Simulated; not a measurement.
Program: an electronic-structure code.

The input (input.yaml):

```yaml
crystal:
  lattice:
    - [5.77632, 0.0, 0.0]
    - [0.0, 5.65128, 0.0]
    - [0.0, 0.0, 16.1687]
  atoms:
    - { symbol: W, position: [0.0, 0.0, 0.0618479] }
    - { symbol: C, position: [0.50343499, 0.25048059, 0.16059551] }
    - { symbol: W, position: [0.25329111, -0.0009084, 0.21196144] }
    - { symbol: C, position: [0.16786263, 0.25609216, 0.32142928] }
    - { symbol: W, position: [0.0, 0.5, 0.0618479] }
    - { symbol: C, position: [0.48539538, 0.74959497, 0.15139773] }
    - { symbol: W, position: [0.25111621, 0.4991576, 0.21368326] }
    - { symbol: C, position: [0.29824266, 0.7496601, 0.3109283] }
    - { symbol: W, position: [0.5, 0.0, 0.0618479] }
    - { symbol: C, position: [1.00665071, 0.25052249, 0.15365861] }
    - { symbol: W, position: [0.74709132, -0.00202996, 0.20952626] }
    - { symbol: C, position: [0.95386856, 0.25096363, 0.27780313] }
    - { symbol: W, position: [0.5, 0.5, 0.0618479] }
    - { symbol: C, position: [0.99401513, 0.74937088, 0.16006102] }
    - { symbol: W, position: [0.74625992, 0.50230211, 0.20994173] }
    - { symbol: C, position: [0.5198963, 0.74766433, 0.28339544] }
    - { symbol: Ge, position: [0.18312802, 0.41232355, 0.43099196] }
    - { symbol: H, position: [0.23491284, 0.07063389, 0.33979461] }
    - { symbol: H, position: [0.42675096, 0.49941464, 0.45140323] }
    - { symbol: H, position: [-0.00804549, 0.5984028, 0.43595145] }
    - { symbol: H, position: [0.12256911, 0.20500572, 0.48997704] }
basis:
  ecutwfc: 420.0
kpoints:
  mp_grid: { grid: [4, 5, 1] }
hamiltonian:
  xc: pbesol
  pseudopotentials: { kind: paw, paw: { folder: soft_1 } }
scf:
  occupations: { method: fermi_dirac, width: 0.1 }
  lower_state_search: "off"
neb:
  images: 7
  f_tol: 0.05
  initial_path: idpp
  max_iterations: 24
  spring: 1.0
  constraints: [{ sites: [0, 4, 8, 12] }]
  final_atoms:
    - { symbol: W, position: [0.0, 0.0, 0.0618479] }
    - { symbol: C, position: [0.48539538, 0.24959497, 0.15139773] }
    - { symbol: W, position: [0.25111621, -0.0008424, 0.21368326] }
    - { symbol: C, position: [0.29824266, 0.2496601, 0.3109283] }
    - { symbol: W, position: [0.0, 0.5, 0.0618479] }
    - { symbol: C, position: [0.50343499, 0.75048059, 0.16059551] }
    - { symbol: W, position: [0.25329111, 0.4990916, 0.21196144] }
    - { symbol: C, position: [0.16786263, 0.75609216, 0.32142928] }
    - { symbol: W, position: [0.5, 0.0, 0.0618479] }
    - { symbol: C, position: [0.99401513, 0.24937088, 0.16006102] }
    - { symbol: W, position: [0.74625992, 0.00230211, 0.20994173] }
    - { symbol: C, position: [0.99401513, 0.24937088, 0.16006102] }
    - { symbol: W, position: [0.5, 0.5, 0.0618479] }
    - { symbol: C, position: [1.00665071, 0.75052249, 0.15365861] }
    - { symbol: W, position: [0.74709132, 0.49797004, 0.20952626] }
    - { symbol: C, position: [0.50343499, 0.75048059, 0.16059551] }
    - { symbol: Ge, position: [0.18312802, 0.91232355, 0.43099196] }
    - { symbol: H, position: [0.23491284, 0.57063389, 0.33979461] }
    - { symbol: H, position: [0.42675096, 0.99941464, 0.45140323] }
    - { symbol: H, position: [-0.00804549, 1.0984028, 0.43595145] }
    - { symbol: H, position: [0.12256911, 0.70500572, 0.48997704] }
  order_check: false
```

Launched with:

```bash
$ dft run input.yaml --threads 4 --pin off --max-ram 10240MiB --backend cpu --events-out ev --progress --plain --runs-dir out
```

Q: What happens?

A: The program refused the input.

```
Error: invalid value for `neb.final_atoms`: atoms 5 and 15 coincide, 0.00e0 Å apart — within crystal.symmetry.tolerance (1e-5 of a cell vector) on every axis, the bar that crystal.atoms meet: set the two apart
```
